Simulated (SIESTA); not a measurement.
## Ti3O3F2 in SIESTA: the effect of functional

Ti3O3F2, a slab with vacuum:

```
Ti O F
1.0
     2.86246    0.00000    0.00000
     0.00000    2.86246    0.00000
     0.00000    0.00000   22.87041
Ti O F
3 3 2
Direct
  0.00000 0.00000 0.32793
  0.00000 0.00000 0.50000
  0.00000 0.00000 0.67207
  0.50000 0.50000 0.32793
  0.50000 0.50000 0.50000
  0.50000 0.50000 0.67207
  0.00000 0.00000 0.41397
  0.00000 0.00000 0.58603
```

Alike in all runs:

| Quantity | Value |
| --- | --- |
| Program | SIESTA 5.4.2 |
| Task | band structure |
| Basis | DZP (energy shift 0.003 Ry; two zetas on semicore shells) |
| Grid cutoff | 800 Ry |
| Energy shift | 0.003 Ry |
| k mesh | 6 × 6 × 1 |
| Occupations | fermi-dirac, width 0.05 eV |
| Spin | no spin polarisation |

Problem. One run gave: largest force 1.01 eV/Å. Which functional did it use?
A. LDA
B. RPBE
C. PW91
D. PBE
E. PBEsol

Solution. A.

```tsv
functional	potentials or basis	largest force (eV/Å)
LDA	PseudoDojo 0.4 standard (LDA files)	1.01
PBEsol	PseudoDojo 0.4 standard (PBEsol files)	0.71
AM05	PseudoDojo 0.4 standard (PBEsol files)	0.73
WC	PseudoDojo 0.4 standard (PBEsol files)	0.73
PBE	PseudoDojo 0.4 standard (PBE files)	0.74
PW91	PseudoDojo 0.4 standard (PBE files)	0.76
revPBE	PseudoDojo 0.4 standard (PBE files)	0.81
RPBE	PseudoDojo 0.4 standard (PBE files)	0.82
BLYP	PseudoDojo 0.4 standard (PBE files)	0.83
```

Caveats: all runs use coarse meshes; the potentials were made for another functional, which shifts forces and pressure (some runs).

Time and hardware: 9 timed runs behind this (inputs of 8 atoms) took 2 to 5.5 min of wall time each (median 2.1 min), on one thread of Arm Neoverse V2. Of these: LDA band structure, 2 min; RPBE band structure, 2.1 min; PBE band structure, 2.1 min; WC band structure, 2.2 min; revPBE band structure, 2.2 min; AM05 band structure, 5.5 min. This isn't a like-for-like benchmark. The hosts were shared with other jobs, which can slow a run.
